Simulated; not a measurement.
# Sn2BiP3: from a guess to a relaxed structure, part 3 of 4

The task: take a trial cell of Sn2BiP3 to zero force and stress.

DFT PBE, scalar-relativistic, plane waves, PAW.

**4. Variant: xc_grid 2, ecutrho_ratio 12, accuracy low, ecutwfc left out**

input.yaml reads:

```yaml
crystal:
  lattice:
    - [5.5285735974, 0.0, 0.0]
    - [-2.7642867987, 4.7878851821, 0.0]
    - [0.0, 0.0, 5.2307806478]
  atoms:
    - { symbol: Sn, position: [0.3333333333, 0.6666666667, 0.0] }
    - { symbol: Sn, position: [0.6666666667, 0.3333333333, 0.0] }
    - { symbol: Bi, position: [0.0, 0.0, 0.0] }
    - { symbol: P, position: [0.5, 0.0, 0.5] }
    - { symbol: P, position: [0.0, 0.5, 0.5] }
    - { symbol: P, position: [0.5, 0.5, 0.5] }
basis:
  xc_grid: 2
  ecutrho_ratio: 12
kpoints:
  mp_grid: { grid: [6, 6, 10] }
hamiltonian:
  xc: pbe
scf:
  occupations: { method: gaussian, width: 0.1 }
output:
  forces: true
  eigenvalues: true
  stress: true
accuracy: low
```

Command:

```console
> dft run input.yaml --threads 1 --pin off --max-ram 2048MiB --backend cpu --events-out ev --progress --plain --runs-dir out
```

What it wrote, cut to the lines that bear on the results:

```text
Warning: RAYON_NUM_THREADS=1 ignored (pool sized by the plan → 1); use --threads N
[...]
Pseudopotentials: kind: paw
Pseudopotential: Sn, paw, valence charge 14, recommended cutoff 420 eV (normal), Sn.paw
Pseudopotential: Bi, paw, valence charge 15, recommended cutoff 420 eV (normal), Bi.paw
Pseudopotential: P, paw, valence charge 5, recommended cutoff 420 eV (normal), P.paw
Functional definition: PBE
[...]
Crystal: 6 atoms, lattice volume = 138.460 Å³
[...]
  atom   3  Bi    -0.00000000     0.00000000     0.00000000
  atom   4  P      0.00000000    -0.00000000     0.00000000
  atom   5  P      0.00000000     0.00000000     0.00000000
  atom   6  P      0.00000000    -0.00000000     0.00000000
[...]
--- Stress (GPa, compression-positive) ---
       -0.001066       0.000000       0.000000
        0.000000      -0.001066       0.000000
        0.000000       0.000000      -0.011286
  P = ⅓ Tr σ = -0.0045 GPa (-0.045 kbar)
--- Band table (eV; the first three rows and the last of 42) ---
[...]
```

It took 14 s on 1 thread of Arm Neoverse V1, shared host; peak memory 0.75 GiB.

```
    run     ending  energy change  pressure (GPa)  gap (eV)  force (eV/Å)  cycles   time
 step 3  converged              0             0.0      0.00          0.00       -  3 min
variant  converged   0.0 meV/atom             0.0      0.00          0.00       7   14 s
```

Changing the numerical grids and accuracy level hardly moves the energy: 0.0 meV/atom.

**5. Second relaxation, mesh chosen anew**

input.yaml reads:

```yaml
crystal:
  lattice:
    - [5.5285735974, 0.0, 0.0]
    - [-2.7642867987, 4.7878851821, 0.0]
    - [0.0, 0.0, 5.2307806478]
  atoms:
    - { symbol: Sn, position: [0.3333333333, 0.6666666667, 0.0] }
    - { symbol: Sn, position: [0.6666666667, 0.3333333333, 0.0] }
    - { symbol: Bi, position: [0.0, 0.0, 0.0] }
    - { symbol: P, position: [0.5, 0.0, 0.5] }
    - { symbol: P, position: [0.0, 0.5, 0.5] }
    - { symbol: P, position: [0.5, 0.5, 0.5] }
basis:
  ecutwfc: 420
kpoints:
  mp_grid: { grid: [12, 12, 8] }
hamiltonian:
  xc: pbe
scf:
  occupations: { method: gaussian, width: 0.1 }
output:
  forces: true
  stress: true
  eigenvalues: true
relax:
  adjacent_minimum: "off"
  f_tol: 0.01
  max_steps: 80
  cell: { stress_tol: 0.05 }
```

Command:

```console
> dft run input.yaml --threads 1 --pin off --max-ram 2048MiB --backend cpu --events-out ev --progress --plain --runs-dir out
```

What it wrote:

```text
Warning: RAYON_NUM_THREADS=1 ignored (pool sized by the plan → 1); use --threads N
Engine: dft, aarch64-unknown-linux-gnu
Pseudopotentials: kind: paw
Pseudopotential: Sn, paw, valence charge 14, recommended cutoff 420 eV (normal), Sn.paw
Pseudopotential: Bi, paw, valence charge 15, recommended cutoff 420 eV (normal), Bi.paw
Pseudopotential: P, paw, valence charge 5, recommended cutoff 420 eV (normal), P.paw
Functional definition: PBE
  parameter kappa = 0.804
  parameter beta = 0.06672455060314922
  exchange = pbe_x(kappa = kappa, mu = beta*pi^2/3)
  correlation = pbe_c(beta = beta)
Crystal: 6 atoms, lattice volume = 138.460 Å³
Basis set: ecut = 420 eV, 2717 PW (Γ), exchange–correlation on 80×80×72 points (8 copies of the dense FFT grid, shifted against one another)
Bands: 35, of which v1, the nominal top of the filled ones, is band 29 counted from 1 (28 counted from 0)
Symmetry: 24 space group operations
Space group: P6/mmm (ITA 191), of the structure as read, at distance tolerance 5.2e-5 Å
k-points: 95 of 1152
Non-local potential: Sn, projectors of the file, l = 0: 2, l = 1: 2, l = 2: 2, l = 3: 2
Non-local potential: Bi, projectors of the file, l = 0: 2, l = 1: 2, l = 2: 2, l = 3: 2
Non-local potential: P, projectors of the file, l = 0: 2, l = 1: 2, l = 2: 2
PAW form: soft (Blöchl's): semilocal exchange-correlation on the pseudo side does not see the compensation charge
PAW one-centre angular grid: Sn, 590 points (default); XC on 64 Gauss nodes
PAW one-centre angular grid: Bi, 590 points (default); XC on 64 Gauss nodes
PAW one-centre angular grid: P, 110 points (default); XC on 64 Gauss nodes
Initial density: superposition of atomic densities (neutral atoms: chi_scale 0, normalization atom), corrected by the library's trained network
Initial wavefunctions: pseudopotential atomic-orbital guess
Functional: x = pbe(κ = 0.804, μ = 0.2195149727645171), c = pbe(β = 0.06672455060314922)
SCF iter   1: F=—  HF=-26708.873163 eV  |F-HF|=—  |Δ(HF+E_count)|=         —  Δρ=2.37e-3  dr2=1.26e-2  ethr=1.77e-3  ⟨swp⟩=7.9  Hψ=16219  notcnv=0
preconditioner: auto → Kerker (q_TF=auto, 2.360 Å⁻¹)  [metal: Δε(μ)=0.032 eV  Ē_g=15.744 eV  σ=0.100 eV  W_gap=0.18  n_scr=26 (ndim 8)  ℏωp=24.0 eV  f_vac=0.003  D(μ)=4.17/eV (n_scr^D=26)]
SCF iter   2: F=—  HF=-26708.871529 eV  |F-HF|=—  |Δ(HF+E_count)|=   1.63e-3  Δρ=1.33e-3  dr2=3.42e-3  ethr=2.18e-5  ⟨swp⟩=2.1  Hψ=4960  notcnv=0
SCF iter   3: F=—  HF=-26708.871512 eV  |F-HF|=—  |Δ(HF+E_count)|=   1.64e-5  Δρ=2.75e-4  dr2=1.75e-4  ethr=5.90e-6  ⟨swp⟩=2.2  Hψ=4345  notcnv=0
SCF iter   4: F=—  HF=-26708.871510 eV  |F-HF|=—  |Δ(HF+E_count)|=   2.36e-6  Δρ=8.24e-5  dr2=1.95e-5  ethr=3.02e-7  ⟨swp⟩=2.2  Hψ=6102  notcnv=0
SCF iter   5: F=—  HF=-26708.871501 eV  |F-HF|=—  |Δ(HF+E_count)|=   9.02e-6  Δρ=3.92e-5  dr2=4.87e-6  ethr=3.37e-8  ⟨swp⟩=2.8  Hψ=5713  notcnv=0
SCF iter   6: F=—  HF=-26708.871501 eV  |F-HF|=—  |Δ(HF+E_count)|=   4.61e-7  Δρ=1.21e-5  dr2=4.87e-7  ethr=8.40e-9  ⟨swp⟩=2.3  Hψ=4716  notcnv=0
SCF iter   7: F=-26708.871502 eV  HF=-26708.871502 eV  |F-HF|=2.15e-8  |Δ(HF+E_count)|=   3.08e-7  Δρ=3.22e-6  dr2=2.19e-8  ethr=1.72e-10  ⟨swp⟩=9.5  Hψ=16826  notcnv=0
SCF 1 converged in 7 iterations: F = -26708.871502 eV  dr2 = 2.19e-8
relax step   1: F+E_penalty+E_count = -26708.87150179 eV  Δ(F+E_penalty+E_count) = +0.000e0 eV  max|allowed force component| = 5.782e-19 eV/Å  Δτ_max = 0.0000 Å  P = +0.294 GPa  Ω = 138.460 Å³  (7 SCF iters, dr2 threshold 1.00e-7 eV, accepted)
Crystal: 6 atoms, lattice volume = 139.505 Å³
Basis set: ecut = 420 eV, 2687 PW (Γ), exchange–correlation on 80×80×72 points (8 copies of the dense FFT grid, shifted against one another)
Initial density: handed on by an earlier stage of this run
Initial wavefunctions: those handed on with the density
iter 1 solved again at ethr=2.54e-6 eV; its pass at ethr=3.10e-3 eV (dr2=1.47e-3 eV) is discarded
SCF iter   1: F=—  HF=-26708.881633 eV  |F-HF|=—  |Δ(HF+E_count)|=         —  Δρ=6.05e-4  dr2=1.54e-3  ethr=2.54e-6  ⟨swp⟩=2.8  Hψ=20903  notcnv=0
preconditioner: auto → Kerker (q_TF=auto, 2.357 Å⁻¹)  [metal: Δε(μ)=0.032 eV  Ē_g=15.744 eV  σ=0.100 eV  W_gap=0.18  n_scr=26 (ndim 8)  ℏωp=23.9 eV  f_vac=0.003  D(μ)=4.11/eV (n_scr^D=26)]
SCF iter   2: F=—  HF=-26708.881438 eV  |F-HF|=—  |Δ(HF+E_count)|=   1.95e-4  Δρ=3.42e-4  dr2=3.69e-4  ethr=2.54e-6  ⟨swp⟩=1.3  Hψ=3373  notcnv=0
SCF iter   3: F=—  HF=-26708.881358 eV  |F-HF|=—  |Δ(HF+E_count)|=   8.03e-5  Δρ=9.31e-5  dr2=2.07e-5  ethr=6.37e-7  ⟨swp⟩=1.6  Hψ=3476  notcnv=0
SCF iter   4: F=-26708.881355 eV  HF=-26708.881355 eV  |F-HF|=1.57e-7  |Δ(HF+E_count)|=   2.11e-6  Δρ=1.55e-5  dr2=4.97e-7  ethr=1.03e-9  ⟨swp⟩=7.5  Hψ=18337  notcnv=0
SCF 2 converged in 4 iterations: F = -26708.881355 eV  dr2 = 4.97e-7
relax step   2: F+E_penalty+E_count = -26708.88135526 eV  Δ(F+E_penalty+E_count) = -9.853e-3 eV  max|allowed force component| = 3.469e-18 eV/Å  Δτ_max = 0.0000 Å  P = -0.001 GPa  Ω = 139.505 Å³  energy of the carried Pulay correction = -2.769e-4 eV  (4 SCF iters, dr2 threshold 6.00e-7 eV, accepted)
Crystal: 6 atoms, lattice volume = 139.381 Å³
Basis set: ecut = 420 eV, 2737 PW (Γ), exchange–correlation on 80×80×72 points (8 copies of the dense FFT grid, shifted against one another)
iter 1 solved again at ethr=1.42e-5 eV; its pass at ethr=3.10e-3 eV (dr2=8.26e-3 eV) is discarded
SCF iter   1: F=—  HF=-26708.871915 eV  |F-HF|=—  |Δ(HF+E_count)|=         —  Δρ=1.83e-3  dr2=9.02e-3  ethr=1.42e-5  ⟨swp⟩=2.3  Hψ=21513  notcnv=0
preconditioner: auto → Kerker (q_TF=auto, 2.357 Å⁻¹)  [metal: Δε(μ)=0.023 eV  Ē_g=15.806 eV  σ=0.100 eV  W_gap=0.13  n_scr=28 (ndim 8)  ℏωp=24.0 eV  f_vac=0.003  D(μ)=3.78/eV (n_scr^D=20)]
SCF iter   2: F=—  HF=-26708.870596 eV  |F-HF|=—  |Δ(HF+E_count)|=   1.32e-3  Δρ=1.07e-3  dr2=2.84e-3  ethr=1.42e-5  ⟨swp⟩=1.1  Hψ=3341  notcnv=0
SCF iter   3: F=—  HF=-26708.869982 eV  |F-HF|=—  |Δ(HF+E_count)|=   6.14e-4  Δρ=2.17e-4  dr2=9.59e-5  ethr=4.89e-6  ⟨swp⟩=2.5  Hψ=4592  notcnv=0
SCF iter   4: F=—  HF=-26708.869989 eV  |F-HF|=—  |Δ(HF+E_count)|=   6.55e-6  Δρ=4.83e-5  dr2=3.79e-6  ethr=1.65e-7  ⟨swp⟩=2.1  Hψ=4472  notcnv=0
SCF iter   5: F=—  HF=-26708.869990 eV  |F-HF|=—  |Δ(HF+E_count)|=   7.10e-7  Δρ=1.32e-5  dr2=6.73e-7  ethr=1.03e-9  ⟨swp⟩=9.0  Hψ=17224  notcnv=0
SCF iter   6: F=-26708.869990 eV  HF=-26708.869990 eV  |F-HF|=4.03e-8  |Δ(HF+E_count)|=   1.73e-7  Δρ=5.61e-6  dr2=1.25e-7  ethr=1.03e-9  ⟨swp⟩=4.8  Hψ=10842  notcnv=0
SCF 3 converged in 6 iterations: F = -26708.869990 eV  dr2 = 1.25e-7
relax step   3: F+E_penalty+E_count = -26708.86998975 eV  Δ(F+E_penalty+E_count) = +1.137e-2 eV  max|allowed force component| = 1.831e-17 eV/Å  Δτ_max = 0.0000 Å  P = +0.543 GPa  Ω = 139.381 Å³  energy of the carried Pulay correction = -3.779e-4 eV  (6 SCF iters, dr2 threshold 6.00e-7 eV, rejected (line search))
Crystal: 6 atoms, lattice volume = 140.009 Å³
Basis set: ecut = 420 eV, 2699 PW (Γ), exchange–correlation on 80×80×72 points (8 copies of the dense FFT grid, shifted against one another)
iter 1 solved again at ethr=5.57e-6 eV; its pass at ethr=3.10e-3 eV (dr2=3.23e-3 eV) is discarded
SCF iter   1: F=—  HF=-26708.886807 eV  |F-HF|=—  |Δ(HF+E_count)|=         —  Δρ=1.23e-3  dr2=3.51e-3  ethr=5.57e-6  ⟨swp⟩=2.8  Hψ=21495  notcnv=0
preconditioner: auto → Kerker (q_TF=auto, 2.356 Å⁻¹)  [metal: Δε(μ)=0.006 eV  Ē_g=15.741 eV  σ=0.100 eV  W_gap=0.03  n_scr=28 (ndim 8)  ℏωp=23.9 eV  f_vac=0.004  D(μ)=3.73/eV (n_scr^D=20)]
SCF iter   2: F=—  HF=-26708.886293 eV  |F-HF|=—  |Δ(HF+E_count)|=   5.14e-4  Δρ=7.29e-4  dr2=1.15e-3  ethr=5.57e-6  ⟨swp⟩=1.2  Hψ=3353  notcnv=0
SCF iter   3: F=—  HF=-26708.886035 eV  |F-HF|=—  |Δ(HF+E_count)|=   2.58e-4  Δρ=1.33e-4  dr2=3.58e-5  ethr=1.99e-6  ⟨swp⟩=2.5  Hψ=4558  notcnv=0
SCF iter   4: F=—  HF=-26708.886039 eV  |F-HF|=—  |Δ(HF+E_count)|=   3.79e-6  Δρ=3.42e-5  dr2=1.66e-6  ethr=6.18e-8  ⟨swp⟩=2.0  Hψ=4493  notcnv=0
SCF iter   5: F=—  HF=-26708.886034 eV  |F-HF|=—  |Δ(HF+E_count)|=   4.92e-6  Δρ=8.80e-6  dr2=2.68e-7  ethr=2.87e-9  ⟨swp⟩=2.2  Hψ=5237  notcnv=0
SCF iter   6: F=—  HF=-26708.886034 eV  |F-HF|=—  |Δ(HF+E_count)|=   3.99e-8  Δρ=4.07e-6  dr2=5.75e-8  ethr=4.62e-10  ⟨swp⟩=2.9  Hψ=5847  notcnv=0
SCF iter   7: F=—  HF=-26708.886034 eV  |F-HF|=—  |Δ(HF+E_count)|=   2.50e-8  Δρ=1.59e-6  dr2=9.31e-9  ethr=9.91e-11  ⟨swp⟩=2.0  Hψ=5595  notcnv=0
SCF iter   8: F=—  HF=-26708.886034 eV  |F-HF|=—  |Δ(HF+E_count)|=   4.02e-9  Δρ=4.13e-7  dr2=2.19e-10  ethr=1.60e-11  ⟨swp⟩=2.1  Hψ=5670  notcnv=0
SCF iter   9: F=-26708.886034 eV  HF=-26708.886034 eV  |F-HF|=1.82e-11  |Δ(HF+E_count)|=  3.13e-10  Δρ=9.49e-8  dr2=1.10e-11  ethr=1.00e-12  ⟨swp⟩=7.9  Hψ=15833  notcnv=0
SCF 4 converged in 9 iterations: F = -26708.886034 eV  dr2 = 1.10e-11
relax step   4: F+E_penalty+E_count = -26708.88603371 eV  Δ(F+E_penalty+E_count) = -4.678e-3 eV  max|allowed force component| = 4.626e-18 eV/Å  Δτ_max = 0.0000 Å  P = -0.068 GPa  Ω = 140.009 Å³  energy of the carried Pulay correction = -4.325e-4 eV  (9 SCF iters, accepted)
Crystal: 6 atoms, lattice volume = 139.924 Å³
iter 1 solved again at ethr=9.12e-8 eV; its pass at ethr=3.10e-3 eV (dr2=5.29e-5 eV) is discarded
SCF iter   1: F=—  HF=-26708.886243 eV  |F-HF|=—  |Δ(HF+E_count)|=         —  Δρ=1.25e-4  dr2=4.72e-5  ethr=9.12e-8  ⟨swp⟩=3.0  Hψ=20287  notcnv=0
preconditioner: auto → Kerker (q_TF=auto, 2.356 Å⁻¹)  [metal: Δε(μ)=0.003 eV  Ē_g=15.746 eV  σ=0.100 eV  W_gap=0.02  n_scr=28 (ndim 8)  ℏωp=23.9 eV  f_vac=0.003  D(μ)=3.78/eV (n_scr^D=20)]
SCF iter   2: F=—  HF=-26708.886233 eV  |F-HF|=—  |Δ(HF+E_count)|=   1.03e-5  Δρ=7.13e-5  dr2=1.37e-5  ethr=8.14e-8  ⟨swp⟩=1.0  Hψ=3326  notcnv=0
SCF iter   3: F=—  HF=-26708.886232 eV  |F-HF|=—  |Δ(HF+E_count)|=   1.47e-6  Δρ=1.56e-5  dr2=4.89e-7  ethr=2.36e-8  ⟨swp⟩=2.3  Hψ=4199  notcnv=0
SCF iter   4: F=-26708.886232 eV  HF=-26708.886232 eV  |F-HF|=1.99e-9  |Δ(HF+E_count)|=   2.34e-8  Δρ=2.86e-6  dr2=8.64e-9  ethr=7.63e-11  ⟨swp⟩=6.4  Hψ=17449  notcnv=0
SCF 5 converged in 4 iterations: F = -26708.886232 eV  dr2 = 8.64e-9
relax step   5: F+E_penalty+E_count = -26708.88623156 eV  Δ(F+E_penalty+E_count) = -1.979e-4 eV  max|allowed force component| = 7.662e-18 eV/Å  Δτ_max = 0.0000 Å  P = -0.003 GPa  Ω = 139.924 Å³  energy of the carried Pulay correction = -4.219e-4 eV  (4 SCF iters, dr2 threshold 4.42e-8 eV, accepted)
Initial wavefunctions: pseudopotential atomic-orbital guess (no wavefunctions were taken with the density)
iter 1 solved again at ethr=2.02e-7 eV; its pass at ethr=3.10e-3 eV (dr2=1.17e-4 eV) is discarded
SCF iter   1: F=—  HF=-26708.886663 eV  |F-HF|=—  |Δ(HF+E_count)|=         —  Δρ=7.91e-5  dr2=3.33e-7  ethr=2.02e-7  ⟨swp⟩=4.4  Hψ=25690  notcnv=0
preconditioner: auto → Kerker (q_TF=auto, 2.356 Å⁻¹)  [metal: Δε(μ)=0.003 eV  Ē_g=15.746 eV  σ=0.100 eV  W_gap=0.02  n_scr=28 (ndim 8)  ℏωp=23.9 eV  f_vac=0.003  D(μ)=3.77/eV (n_scr^D=20)]
SCF iter   2: F=—  HF=-26708.886726 eV  |F-HF|=—  |Δ(HF+E_count)|=   6.32e-5  Δρ=4.04e-5  dr2=9.00e-8  ethr=5.73e-10  ⟨swp⟩=2.9  Hψ=6594  notcnv=0
SCF iter   3: F=—  HF=-26708.886752 eV  |F-HF|=—  |Δ(HF+E_count)|=   2.54e-5  Δρ=1.68e-6  dr2=1.01e-9  ethr=1.55e-10  ⟨swp⟩=2.0  Hψ=4735  notcnv=0
SCF iter   4: F=—  HF=-26708.886752 eV  |F-HF|=—  |Δ(HF+E_count)|=   1.60e-8  Δρ=5.12e-7  dr2=1.78e-10  ethr=1.00e-12  ⟨swp⟩=10.1  Hψ=19393  notcnv=0
SCF iter   5: F=-26708.886752 eV  HF=-26708.886752 eV  |F-HF|=3.64e-12  |Δ(HF+E_count)|=   2.76e-9  Δρ=1.03e-7  dr2=3.03e-11  ethr=1.00e-12  ⟨swp⟩=5.0  Hψ=11549  notcnv=0
SCF 6 converged in 5 iterations: F = -26708.886752 eV  dr2 = 3.03e-11
relax step   6: F+E_penalty+E_count = -26708.88675156 eV  Δ(F+E_penalty+E_count) = -5.200e-4 eV  max|allowed force component| = 6.891e-18 eV/Å  Δτ_max = 0.0000 Å  P = -0.001 GPa  Ω = 139.924 Å³  stress off target by 6.72e-3 GPa  SCF on the basis re-selected at this cell (its energy is not comparable with the rows above)  (5 SCF iters)
basis re-selected at this cell: Δ(F+E_penalty+E_count) = -5.200e-4 eV, ΔP = +0.001 GPa vs the last step (what re-selecting the basis moved, of the pressure what is left beyond the Pulay correction that the steps carried, after the strain that the cell walked since its last selection, with what the two solves' SCF thresholds leave and, on support functions, any second-order correction that the steps lacked; it is no measure of the basis error at this ecutwfc). This SCF's stress stands 6.72e-3 GPa from its target on what of the cell is left free (relax.cell.stress_tol is 5.00e-2 GPa) and its largest allowed force component is 6.89e-18 eV/Å (relax.f_tol is 1.00e-2 eV/Å): within both
SCF converged after 5 iterations
Free energy (F): -26708.886752 eV
Harris-Foulkes:  -26708.886752 eV  (|F-HF|=3.64e-12)
Internal energy: -26708.867907 eV  (E = F + TS)
E sigma→0 (E₀):  -26708.877329 eV
Entropy (-TS):   -0.018844 eV (-3.141 meV/atom)
Fermi energy:    9.783934 eV
--- Per-component energies (eV) ---
  E_band       = -244.431105
  E_kinetic    = 876.218436
  E_local      = -3914.858737  (includes V_loc(G=0)·N_el)
  E_nonlocal   = 595.618670
  E_hartree    = 1863.138300
  E_xc         = -1098.249052
  E_vxc        = -514.989473  (∫ρ·V_xc dr)
  E_paw        = -20639.658033  (= ΣΔE_a)
  E_vpaw       = -1012.696196  (= ΣTr[D̂ρ^β])
  E_aug_tail   = -0.000423  (compensation charges beyond the density's cutoff)
  E_ewald      = -4391.077068
  E_smearing   = -0.018844  (= −TS)
  E_closure    = 0.000000  (closes the sum)
  Σ components = -26708.886752   (vs F -26708.886752, Δ=0.00e0)
--- Forces (eV/Å), atoms counted from 1 ---
  atom   1  Sn    -0.00000000     0.00000000    -0.00000000
  atom   2  Sn    -0.00000000    -0.00000000     0.00000000
  atom   3  Bi    -0.00000000     0.00000000     0.00000000
  atom   4  P      0.00000000     0.00000000    -0.00000000
  atom   5  P      0.00000000     0.00000000     0.00000000
  atom   6  P      0.00000000     0.00000000    -0.00000000
  max |Σ_I F_I| component: 3.47e-18 eV/Å
--- Stress (GPa, compression-positive) ---
       -0.005522       0.000000       0.000000
        0.000000      -0.005522       0.000000
        0.000000       0.000000       0.006717
  P = ⅓ Tr σ = -0.0014 GPa (-0.014 kbar)
--- Band table (eV; the first three rows and the last of 95) ---
  k-point 0: bands = ["-13.3116", "-13.2741", "-13.2741", "-13.2527", "-13.2527", "-11.8283", "-11.8124", "-11.8124", "-11.7851", "-11.7851", "-11.7442", "-11.7442", "-11.7214", "-11.7214", "-11.7175", "-3.5120", "-0.9626", "1.4489", "1.4489", "2.9604", "3.4381", "4.1614", "5.6320", "5.6320", "6.9891", "8.5138", "8.5138", "8.5653", "8.5653", "9.1133", "9.1133", "10.2453", "10.4708", "13.3812", "13.4797"]
  k-point 1: bands = ["-13.3115", "-13.2742", "-13.2742", "-13.2527", "-13.2527", "-11.8277", "-11.8124", "-11.8124", "-11.7853", "-11.7853", "-11.7442", "-11.7442", "-11.7214", "-11.7214", "-11.7171", "-3.4458", "-1.1038", "1.4749", "1.4749", "3.0137", "3.0247", "4.8873", "5.7021", "5.7021", "6.6166", "7.8416", "7.8416", "8.3754", "8.3754", "9.9171", "9.9171", "10.1991", "10.7866", "13.4870", "13.7996"]
  k-point 2: bands = ["-13.3112", "-13.2743", "-13.2743", "-13.2527", "-13.2527", "-11.8263", "-11.8123", "-11.8123", "-11.7858", "-11.7858", "-11.7442", "-11.7442", "-11.7216", "-11.7216", "-11.7162", "-3.2506", "-1.4753", "1.5403", "1.5403", "2.6301", "3.2091", "5.9024", "5.9078", "5.9078", "6.1079", "7.1284", "7.1284", "7.9143", "7.9143", "9.7067", "11.0007", "11.0007", "12.0008", "13.4010", "13.5049"]
  k-point 94: bands = ["-13.3091", "-13.2746", "-13.2746", "-13.2627", "-13.2627", "-11.8826", "-11.8157", "-11.8157", "-11.7949", "-11.7541", "-11.7541", "-11.7170", "-11.7170", "-11.7158", "-11.6685", "-1.3547", "-1.2731", "-1.2731", "1.1393", "1.2646", "1.2646", "7.0038", "7.0486", "7.0486", "7.0733", "8.7285", "8.7285", "9.7395", "9.7395", "10.9263", "11.0263", "11.0263", "11.6575", "11.7599", "11.7599"]
--- Relaxed structure (5 steps of the walk, 4 accepted, 1 SCFs on fresh bases) ---
  F+E_penalty+E_count = -26708.88675156 eV   max|allowed force component| = 6.891e-18 eV/Å   (the final SCF, on the basis selected at the relaxed cell)
  cell:  # Å, volume = 139.9242 Å³
    - [5.488985363327301, 0.0, 0.0]
    - [-2.7444926816636506, 4.7536007656424, 0.0]
    - [0.0, 0.0, 5.3626328461966635]
  atoms:
    - { symbol: Sn, position: [0.33333333333333326, 0.6666666666666666, 0.0] }
    - { symbol: Sn, position: [0.6666666666666666, 0.33333333333333326, 0.0] }
    - { symbol: Bi, position: [3.7750785631117173e-35, 6.285166464254928e-37, 0.0] }
    - { symbol: P, position: [0.49999999999999994, 8.170716403531428e-36, 0.5] }
    - { symbol: P, position: [0.0, 0.49999999999999994, 0.5] }
    - { symbol: P, position: [0.49999999999999994, 0.49999999999999994, 0.5] }
```

It took 3 min on 1 thread of Arm Neoverse V1, shared host; peak memory 0.63 GiB.

Step by step:

| step | energy from step 1 (eV/cell) | largest force component (eV/Å) | pressure (GPa) | volume (Å³) |
| --- | --- | --- | --- | --- |
| 1 | 0.0000 | 0.0000 | 0.29 | 138.46 |
| 2 | -0.0099 | 0.0000 | 0.00 | 139.50 |
| 3 | 0.0015 | 0.0000 | 0.54 | 139.38 |
| 4 | -0.0145 | 0.0000 | -0.07 | 140.01 |
| 5 | -0.0147 | 0.0000 | 0.00 | 139.92 |
| 6 | -0.0152 | 0.0000 | 0.00 | 139.92 |

Step 1 is the start. Step 6 repeats the geometry before it on a plane-wave basis chosen anew for that cell, so its energy need not be comparable with the rows above. Step 3 was tried and not accepted.

|  | before | after | change |
| --- | --- | --- | --- |
| a (Å) | 5.529 | 5.489 | -0.7 % |
| b (Å) | 5.529 | 5.489 | -0.7 % |
| c (Å) | 5.231 | 5.363 | +2.5 % |
| volume (Å³/atom) | 23.08 | 23.32 | +1.1 % |
| shortest distance (Å) | 2.764 | 2.744 | -0.7 % |
| space group (0.01 Å) | P6/mmm | P6/mmm | same |

The run keeps the 24 symmetry operations of the start, so it could not have lowered the symmetry.

(Part 3 of 4 ends here.)
